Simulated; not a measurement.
# C2H7FSi2: a few dozen steps of dynamics

Aim: follow C2H7FSi2 for 20 steps at constant energy (500 K) and see how far bonds stretch and how energy moves between motion and potential.

Computed with an electronic-structure code, Gaussian basis. Level: r2SCAN/6-31G* with D3(BJ) with three-body dispersion.

## (1) Structure used throughout

An earlier PBE0-D4 in a triple-zeta def2 set relaxation fixed the geometry.

12 atoms, charge 0, spin multiplicity 1.

Atoms are counted from 1 here; the program's logs count them from 0.

Bond lengths: C1–Si2 1.865 Å, C1–H6 1.093 Å, C1–H7 1.093 Å, C1–H8 1.092 Å, Si2–C3 1.888 Å, Si2–H9 1.488 Å, Si2–H12 1.501 Å, C3–Si4 1.878 Å, C3–H10 1.093 Å, C3–H11 1.095 Å, Si4–F5 1.626 Å. Angles: Si2–C1–H6 110.8°, Si2–C1–H7 109.8°, Si2–C1–H8 111.1°, H6–C1–H7 108.3°, H6–C1–H8 108.3°, H7–C1–H8 108.4°, C1–Si2–C3 111.0°, C1–Si2–H9 112.1°, C1–Si2–H12 108.9°, C3–Si2–H9 110.9°, C3–Si2–H12 107.2°, H9–Si2–H12 106.4°, Si2–C3–Si4 104.3°, Si2–C3–H10 110.2°, Si2–C3–H11 108.7°, Si4–C3–H10 110.5°, Si4–C3–H11 113.1°, H10–C3–H11 109.8° and more.

## (2) Dynamics

The input, in.yaml:

```yaml
crystal:
  periodic: [false, false, false]
  atoms:
    - {symbol: C, position_ang: [-1.493517, 0.552860, -0.453061]}
    - {symbol: Si, position_ang: [-0.046404, -0.605042, -0.657413]}
    - {symbol: C, position_ang: [0.983782, -0.686396, 0.922824]}
    - {symbol: Si, position_ang: [2.372620, 0.544512, 0.633709]}
    - {symbol: F, position_ang: [1.520128, 1.918666, 0.806763]}
    - {symbol: H, position_ang: [-2.183360, 0.182011, 0.308704]}
    - {symbol: H, position_ang: [-1.138670, 1.538534, -0.142855]}
    - {symbol: H, position_ang: [-2.044166, 0.663328, -1.389623]}
    - {symbol: H, position_ang: [-0.472423, -1.965578, -1.083179]}
    - {symbol: H, position_ang: [1.387070, -1.693521, 1.059674]}
    - {symbol: H, position_ang: [0.345234, -0.423069, 1.772226]}
    - {symbol: H, position_ang: [0.846806, -0.081305, -1.743772]}
basis:
  gaussian: {orbitals: "6-31G*"}
magnetization: {spin_polarized: true, initial_magnetization: 0}
hamiltonian: {xc: {name: r2SCAN}, dispersion: d3bjatm}
md: {timestep: 1 fs, n_steps: 20, ensemble: nve, temperature: 500, initial_velocities: maxwell_boltzmann, seed: 714}
```

The run is started by

```console
$ dft run in.yaml --threads 4 --pin off --events-out ev --progress --plain --max-ram 10444MiB
```

Log:

```text
Functional definition: r2SCAN
  name "r2SCAN"
  cite "Furness, Kaplan, Ning, Perdew & Sun, J. Phys. Chem. Lett. 11, 8208 (2020) doi:10.1021/acs.jpclett.0c02405"
  cite "Furness, Kaplan, Ning, Perdew & Sun, J. Phys. Chem. Lett. 11, 9248 (2020) doi:10.1021/acs.jpclett.0c03077"
  parent r2scan
  parameter k0 = 0.174
  parameter k1 = 0.065
  parameter a1 = 4.9479
  exchange = r2scan_x(k0 = k0, k1 = k1, a1 = a1)
  correlation = r2scan_c
1178 factors; their error is unknown
mean field evaluation 1: about -20646.0717 eV, gradient 4.8e1 eV
mean field evaluation 2: about -20631.8571 eV, gradient 6.8e1 eV
mean field evaluation 4: about -20656.0131 eV, gradient 4.0e0 eV
mean field evaluation 8: about -20656.0794 eV, gradient 1.4e-1 eV
mean field evaluation 16: about -20655.9769 eV, gradient 2.0e-4 eV
mean field -20655.97689190 eV, -759.0931496532 hartree, gradient 3.5e-5 eV, S^2 0.000000; 1 other end points of the search recorded, 0 dependent functions left out
the calculation of the forces begins
reference -20655.97690378 eV, -759.0931500898 hartree; 28, 28 occupied and 69, 69 virtual orbitals, 1178 factors
md step     0: t =     0.00 fs  T =   500.0 K  F+E_penalty+E_count = -20656.06172293 eV  E_kin = 0.646300 eV  conserved = -20655.41542293 eV  (45 SCF iters)
these checks for a lower state are left out or cut short: starts, cluster_reference, orbital_swaps, neighbouring_geometries, increment
1178 factors; their error is unknown
mean field -20655.90119877 eV, -759.0903679822 hartree, gradient 2.5e-5 eV, S^2 0.000000; 0 other end points of the search recorded, 0 dependent functions left out
the calculation of the forces begins
reference -20655.90121068 eV, -759.0903684197 hartree; 28, 28 occupied and 69, 69 virtual orbitals, 1178 factors
md step     1: t =     1.00 fs  T =   447.6 K  F+E_penalty+E_count = -20655.98601877 eV  E_kin = 0.578590 eV  conserved = -20655.40742905 eV  (35 SCF iters, 3 dispersion substeps)
these checks for a lower state are left out or cut short: starts, cluster_reference, orbital_swaps, neighbouring_geometries, increment
1178 factors; their error is unknown
mean field evaluation 32: about -20655.8354 eV, gradient 1.4e0 eV
mean field -20655.74743348 eV, -759.0847172120 hartree, gradient 2.1e-5 eV, S^2 0.000000; 0 other end points of the search recorded, 0 dependent functions left out
the calculation of the forces begins
reference -20655.74744542 eV, -759.0847176507 hartree; 28, 28 occupied and 69, 69 virtual orbitals, 1178 factors
md step     2: t =     2.00 fs  T =   334.9 K  F+E_penalty+E_count = -20655.83227368 eV  E_kin = 0.432899 eV  conserved = -20655.39937464 eV  (36 SCF iters, 3 dispersion substeps)
these checks for a lower state are left out or cut short: starts, cluster_reference, orbital_swaps, neighbouring_geometries, increment
1178 factors; their error is unknown
mean field -20655.63616001 eV, -759.0806279873 hartree, gradient 2.0e-5 eV, S^2 0.000000; 0 other end points of the search recorded, 0 dependent functions left out
the calculation of the forces begins
reference -20655.63617197 eV, -759.0806284269 hartree; 28, 28 occupied and 69, 69 virtual orbitals, 1178 factors
md step     3: t =     3.00 fs  T =   251.5 K  F+E_penalty+E_count = -20655.72103280 eV  E_kin = 0.325145 eV  conserved = -20655.39588752 eV  (36 SCF iters, 3 dispersion substeps)
these checks for a lower state are left out or cut short: starts, cluster_reference, orbital_swaps, neighbouring_geometries, increment
1178 factors; their error is unknown
mean field -20655.62320256 eV, -759.0801518100 hartree, gradient 1.9e-5 eV, S^2 0.000000; 0 other end points of the search recorded, 0 dependent functions left out
the calculation of the forces begins
reference -20655.62321453 eV, -759.0801522498 hartree; 28, 28 occupied and 69, 69 virtual orbitals, 1178 factors
md step     4: t =     4.00 fs  T =   240.6 K  F+E_penalty+E_count = -20655.70808175 eV  E_kin = 0.311053 eV  conserved = -20655.39702906 eV  (36 SCF iters, 3 dispersion substeps)
these checks for a lower state are left out or cut short: starts, cluster_reference, orbital_swaps, neighbouring_geometries, increment
1178 factors; their error is unknown
mean field -20655.69076627 eV, -759.0826347305 hartree, gradient 2.0e-5 eV, S^2 0.000000; 0 other end points of the search recorded, 0 dependent functions left out
the calculation of the forces begins
reference -20655.69077823 eV, -759.0826351699 hartree; 28, 28 occupied and 69, 69 virtual orbitals, 1178 factors
md step     5: t =     5.00 fs  T =   288.9 K  F+E_penalty+E_count = -20655.77562748 eV  E_kin = 0.373391 eV  conserved = -20655.40223635 eV  (37 SCF iters, 3 dispersion substeps)
these checks for a lower state are left out or cut short: starts, cluster_reference, orbital_swaps, neighbouring_geometries, increment
1178 factors; their error is unknown
mean field evaluation 64: about -20655.7587 eV, gradient 7.4e-4 eV
mean field -20655.75865388 eV, -759.0851295541 hartree, gradient 1.8e-5 eV, S^2 0.000000; 0 other end points of the search recorded, 0 dependent functions left out
the calculation of the forces begins
reference -20655.75866582 eV, -759.0851299927 hartree; 28, 28 occupied and 69, 69 virtual orbitals, 1178 factors
md step     6: t =     6.00 fs  T =   335.7 K  F+E_penalty+E_count = -20655.84350110 eV  E_kin = 0.433947 eV  conserved = -20655.40955367 eV  (36 SCF iters, 3 dispersion substeps)
these checks for a lower state are left out or cut short: starts, cluster_reference, orbital_swaps, neighbouring_geometries, increment
1178 factors; their error is unknown
mean field -20655.72941274 eV, -759.0840549618 hartree, gradient 1.8e-5 eV, S^2 0.000000; 0 other end points of the search recorded, 0 dependent functions left out
the calculation of the forces begins
reference -20655.72942465 eV, -759.0840553996 hartree; 28, 28 occupied and 69, 69 virtual orbitals, 1178 factors
md step     7: t =     7.00 fs  T =   313.2 K  F+E_penalty+E_count = -20655.81426232 eV  E_kin = 0.404817 eV  conserved = -20655.40944534 eV  (36 SCF iters, 3 dispersion substeps)
these checks for a lower state are left out or cut short: starts, cluster_reference, orbital_swaps, neighbouring_geometries, increment
1178 factors; their error is unknown
mean field -20655.63098145 eV, -759.0804376787 hartree, gradient 2.0e-5 eV, S^2 0.000000; 0 other end points of the search recorded, 0 dependent functions left out
the calculation of the forces begins
reference -20655.63099334 eV, -759.0804381158 hartree; 28, 28 occupied and 69, 69 virtual orbitals, 1178 factors
md step     8: t =     8.00 fs  T =   247.3 K  F+E_penalty+E_count = -20655.71583737 eV  E_kin = 0.319674 eV  conserved = -20655.39616380 eV  (36 SCF iters, 3 dispersion substeps)
these checks for a lower state are left out or cut short: starts, cluster_reference, orbital_swaps, neighbouring_geometries, increment
1178 factors; their error is unknown
mean field -20655.64571675 eV, -759.0809791911 hartree, gradient 1.9e-5 eV, S^2 0.000000; 0 other end points of the search recorded, 0 dependent functions left out
the calculation of the forces begins
reference -20655.64572864 eV, -759.0809796280 hartree; 28, 28 occupied and 69, 69 virtual orbitals, 1178 factors
md step     9: t =     9.00 fs  T =   257.0 K  F+E_penalty+E_count = -20655.73055836 eV  E_kin = 0.332177 eV  conserved = -20655.39838174 eV  (36 SCF iters, 3 dispersion substeps)
these checks for a lower state are left out or cut short: starts, cluster_reference, orbital_swaps, neighbouring_geometries, increment
1178 factors; their error is unknown
mean field -20655.74520659 eV, -759.0846353751 hartree, gradient 1.8e-5 eV, S^2 0.000000; 0 other end points of the search recorded, 0 dependent functions left out
the calculation of the forces begins
reference -20655.74521848 eV, -759.0846358121 hartree; 28, 28 occupied and 69, 69 virtual orbitals, 1178 factors
md step    10: t =    10.00 fs  T =   323.2 K  F+E_penalty+E_count = -20655.83000125 eV  E_kin = 0.417815 eV  conserved = -20655.41218620 eV  (37 SCF iters, 3 dispersion substeps)
these checks for a lower state are left out or cut short: starts, cluster_reference, orbital_swaps, neighbouring_geometries, increment
1178 factors; their error is unknown
mean field evaluation 96: about -20655.8394 eV, gradient 2.0e-2 eV
mean field -20655.73916892 eV, -759.0844134948 hartree, gradient 1.7e-5 eV, S^2 0.000000; 0 other end points of the search recorded, 0 dependent functions left out
the calculation of the forces begins
reference -20655.73918083 eV, -759.0844139328 hartree; 28, 28 occupied and 69, 69 virtual orbitals, 1178 factors
md step    11: t =    11.00 fs  T =   320.5 K  F+E_penalty+E_count = -20655.82389467 eV  E_kin = 0.414271 eV  conserved = -20655.40962392 eV  (37 SCF iters, 3 dispersion substeps)
these checks for a lower state are left out or cut short: starts, cluster_reference, orbital_swaps, neighbouring_geometries, increment
1178 factors; their error is unknown
mean field -20655.63938538 eV, -759.0807465173 hartree, gradient 2.0e-5 eV, S^2 0.000000; 0 other end points of the search recorded, 0 dependent functions left out
the calculation of the forces begins
reference -20655.63939733 eV, -759.0807469566 hartree; 28, 28 occupied and 69, 69 virtual orbitals, 1178 factors
md step    12: t =    12.00 fs  T =   250.1 K  F+E_penalty+E_count = -20655.72404180 eV  E_kin = 0.323334 eV  conserved = -20655.40070751 eV  (37 SCF iters, 3 dispersion substeps)
these checks for a lower state are left out or cut short: starts, cluster_reference, orbital_swaps, neighbouring_geometries, increment
1178 factors; their error is unknown
mean field -20655.56745219 eV, -759.0781030214 hartree, gradient 1.9e-5 eV, S^2 0.000000; 0 other end points of the search recorded, 0 dependent functions left out
the calculation of the forces begins
reference -20655.56746418 eV, -759.0781034620 hartree; 28, 28 occupied and 69, 69 virtual orbitals, 1178 factors
md step    13: t =    13.00 fs  T =   197.3 K  F+E_penalty+E_count = -20655.65205090 eV  E_kin = 0.254980 eV  conserved = -20655.39707075 eV  (37 SCF iters, 3 dispersion substeps)
these checks for a lower state are left out or cut short: starts, cluster_reference, orbital_swaps, neighbouring_geometries, increment
1178 factors; their error is unknown
mean field -20655.58094392 eV, -759.0785988335 hartree, gradient 1.9e-5 eV, S^2 0.000000; 0 other end points of the search recorded, 0 dependent functions left out
the calculation of the forces begins
reference -20655.58095594 eV, -759.0785992752 hartree; 28, 28 occupied and 69, 69 virtual orbitals, 1178 factors
md step    14: t =    14.00 fs  T =   206.2 K  F+E_penalty+E_count = -20655.66548475 eV  E_kin = 0.266597 eV  conserved = -20655.39888814 eV  (37 SCF iters, 3 dispersion substeps)
these checks for a lower state are left out or cut short: starts, cluster_reference, orbital_swaps, neighbouring_geometries, increment
1178 factors; their error is unknown
mean field evaluation 128: about -20655.6549 eV, gradient 1.9e-5 eV
mean field -20655.65492098 eV, -759.0813174401 hartree, gradient 1.9e-5 eV, S^2 0.000000; 0 other end points of the search recorded, 0 dependent functions left out
the calculation of the forces begins
reference -20655.65493302 eV, -759.0813178826 hartree; 28, 28 occupied and 69, 69 virtual orbitals, 1178 factors
md step    15: t =    15.00 fs  T =   260.5 K  F+E_penalty+E_count = -20655.73940313 eV  E_kin = 0.336711 eV  conserved = -20655.40269184 eV  (36 SCF iters, 3 dispersion substeps)
these checks for a lower state are left out or cut short: starts, cluster_reference, orbital_swaps, neighbouring_geometries, increment
1178 factors; their error is unknown
mean field -20655.72796242 eV, -759.0840016635 hartree, gradient 2.0e-5 eV, S^2 0.000000; 0 other end points of the search recorded, 0 dependent functions left out
the calculation of the forces begins
reference -20655.72797446 eV, -759.0840021061 hartree; 28, 28 occupied and 69, 69 virtual orbitals, 1178 factors
md step    16: t =    16.00 fs  T =   313.4 K  F+E_penalty+E_count = -20655.81242261 eV  E_kin = 0.405075 eV  conserved = -20655.40734746 eV  (37 SCF iters, 3 dispersion substeps)
these checks for a lower state are left out or cut short: starts, cluster_reference, orbital_swaps, neighbouring_geometries, increment
1178 factors; their error is unknown
mean field -20655.72724672 eV, -759.0839753621 hartree, gradient 1.9e-5 eV, S^2 0.000000; 0 other end points of the search recorded, 0 dependent functions left out
the calculation of the forces begins
reference -20655.72725875 eV, -759.0839758044 hartree; 28, 28 occupied and 69, 69 virtual orbitals, 1178 factors
md step    17: t =    17.00 fs  T =   309.9 K  F+E_penalty+E_count = -20655.81174638 eV  E_kin = 0.400592 eV  conserved = -20655.41115445 eV  (36 SCF iters, 3 dispersion substeps)
these checks for a lower state are left out or cut short: starts, cluster_reference, orbital_swaps, neighbouring_geometries, increment
1178 factors; their error is unknown
mean field -20655.61103880 eV, -759.0797047999 hartree, gradient 1.8e-5 eV, S^2 0.000000; 0 other end points of the search recorded, 0 dependent functions left out
the calculation of the forces begins
reference -20655.61105082 eV, -759.0797052416 hartree; 28, 28 occupied and 69, 69 virtual orbitals, 1178 factors
md step    18: t =    18.00 fs  T =   224.6 K  F+E_penalty+E_count = -20655.69562168 eV  E_kin = 0.290285 eV  conserved = -20655.40533645 eV  (36 SCF iters, 3 dispersion substeps)
these checks for a lower state are left out or cut short: starts, cluster_reference, orbital_swaps, neighbouring_geometries, increment
1178 factors; their error is unknown
mean field -20655.48557865 eV, -759.0750942246 hartree, gradient 1.8e-5 eV, S^2 0.000000; 0 other end points of the search recorded, 0 dependent functions left out
the calculation of the forces begins
reference -20655.48559065 eV, -759.0750946655 hartree; 28, 28 occupied and 69, 69 virtual orbitals, 1178 factors
md step    19: t =    19.00 fs  T =   137.8 K  F+E_penalty+E_count = -20655.57024119 eV  E_kin = 0.178155 eV  conserved = -20655.39208615 eV  (37 SCF iters, 3 dispersion substeps)
these checks for a lower state are left out or cut short: starts, cluster_reference, orbital_swaps, neighbouring_geometries, increment
1178 factors; their error is unknown
mean field evaluation 160: about -20655.5288 eV, gradient 1.8e-1 eV
mean field -20655.52889951 eV, -759.0766862366 hartree, gradient 1.8e-5 eV, S^2 0.000000; 0 other end points of the search recorded, 0 dependent functions left out
the calculation of the forces begins
reference -20655.52891149 eV, -759.0766866768 hartree; 28, 28 occupied and 69, 69 virtual orbitals, 1178 factors
1178 factors; their error is unknown
mean field -20655.52889951 eV, -759.0766862366 hartree, gradient 1.9e-5 eV, S^2 0.000000; 2 other end points of the search recorded, 0 dependent functions left out
the calculation of the forces begins
reference -20655.52891149 eV, -759.0766866768 hartree; 28, 28 occupied and 69, 69 virtual orbitals, 1178 factors
md step    20: t =    20.00 fs  T =   166.4 K  F+E_penalty+E_count = -20655.61358839 eV  E_kin = 0.215080 eV  conserved = -20655.39850827 eV  (45 SCF iters, 3 dispersion substeps)
Total energy: -20655.61360037 eV, -759.0797989357 hartree
Atom 0 at    -1.508230     0.505106    -0.422351 Å, force     1.528890     0.543415    -2.098816 eV/Å
Atom 1 at    -0.063436    -0.668435    -0.700275 Å, force     1.073107     1.826884    -0.327746 eV/Å
Atom 2 at     0.919257    -0.721820     0.934202 Å, force    -0.000397     0.286371     0.222582 eV/Å
Atom 3 at     2.347239     0.551262     0.630675 Å, force    -0.258462     0.262022    -0.032957 eV/Å
Atom 4 at     1.636042     2.036201     0.846998 Å, force    -0.018856    -0.923641    -0.065995 eV/Å
Atom 5 at    -2.169346     0.275083     0.313181 Å, force    -1.908060    -1.192682     2.765261 eV/Å
Atom 6 at    -1.089097     1.468965    -0.149096 Å, force     0.277611     0.373325    -0.022560 eV/Å
Atom 7 at    -2.157419     0.661651    -1.277678 Å, force     0.150980     0.070200    -0.676603 eV/Å
Atom 8 at    -0.352783    -1.957829    -1.334658 Å, force    -0.049520    -0.362764    -0.157035 eV/Å
Atom 9 at     1.367239    -1.693634     1.230409 Å, force    -0.204135     0.332180    -0.313102 eV/Å
Atom 10 at     0.213475    -0.399729     1.725060 Å, force     0.173592    -0.115814    -0.119374 eV/Å
Atom 11 at     0.869609     0.219948    -1.707108 Å, force    -0.764748    -1.099497     0.826345 eV/Å
Dipole moment:    -0.353854    -0.306527     0.157820 e Å
```

Wall time 35 s (4 threads of Intel Xeon 6975P-C, shared host).

## (3) The trajectory

Step by step, with energies from the first frame:

| time (fs) | T (K) | potential (meV) | conserved (meV) | Si2–H12 (Å) |
| --- | --- | --- | --- | --- |
| 0.0 | 500 | 0.0 | 0.00 | 1.501 |
| 1.0 | 448 | 75.7 | 7.99 | 1.547 |
| 2.0 | 335 | 229.4 | 16.05 | 1.586 |
| 3.0 | 252 | 340.7 | 19.53 | 1.614 |
| 4.0 | 241 | 353.6 | 18.39 | 1.628 |
| 5.0 | 289 | 286.1 | 13.19 | 1.628 |
| 6.0 | 336 | 218.2 | 5.87 | 1.612 |
| 7.0 | 313 | 247.5 | 5.98 | 1.582 |
| 8.0 | 247 | 345.9 | 19.26 | 1.543 |
| 9.0 | 257 | 331.2 | 17.04 | 1.498 |
| 10.0 | 323 | 231.7 | 3.24 | 1.455 |
| 11.0 | 320 | 237.8 | 5.80 | 1.422 |
| 12.0 | 250 | 337.7 | 14.71 | 1.407 |
| 13.0 | 197 | 409.7 | 18.35 | 1.413 |
| 14.0 | 206 | 396.2 | 16.53 | 1.438 |
| 15.0 | 260 | 322.3 | 12.73 | 1.478 |
| 16.0 | 313 | 249.3 | 8.08 | 1.524 |
| 17.0 | 310 | 250.0 | 4.27 | 1.567 |
| 18.0 | 225 | 366.1 | 10.09 | 1.603 |
| 19.0 | 138 | 491.5 | 23.34 | 1.626 |
| 20.0 | 166 | 448.1 | 16.92 | 1.635 |

Positions (Å) and forces (eV/Å) at 20.0 fs:

```xyz
12

C    -1.508    0.505   -0.422    1.529    0.543   -2.099
Si   -0.063   -0.668   -0.700    1.073    1.827   -0.328
C     0.919   -0.722    0.934    0.000    0.286    0.223
Si    2.347    0.551    0.631   -0.258    0.262   -0.033
F     1.636    2.036    0.847   -0.019   -0.924   -0.066
H    -2.169    0.275    0.313   -1.908   -1.193    2.765
H    -1.089    1.469   -0.149    0.278    0.373   -0.023
H    -2.157    0.662   -1.278    0.151    0.070   -0.677
H    -0.353   -1.958   -1.335   -0.050   -0.363   -0.157
H     1.367   -1.694    1.230   -0.204    0.332   -0.313
H     0.213   -0.400    1.725    0.174   -0.116   -0.119
H     0.870    0.220   -1.707   -0.765   -1.099    0.826
```

## (4) Summary of results

```
                              quantity                          value
                                length             20 steps of 1.0 fs
     temperature, first and last frame                     500, 166 K
              temperature, second half  mean 246 K, from 138 to 323 K
                swing of the potential                        491 meV
largest change of the conserved energy                      23.34 meV
                      range of Si2–H12               1.407 to 1.635 Å
```

What this shows: From 500 K at the start the temperature swings between 138 and 500 K: with 12 atoms it has no steady value yet; starting near a minimum, about half of the kinetic energy flows into the potential. The conserved energy moves by 23.34 meV, 4.7 % of the potential's swing. Si2–H12 swings most, by 0.23 Å; no bond breaks. A run of 20 fs gives no averages.
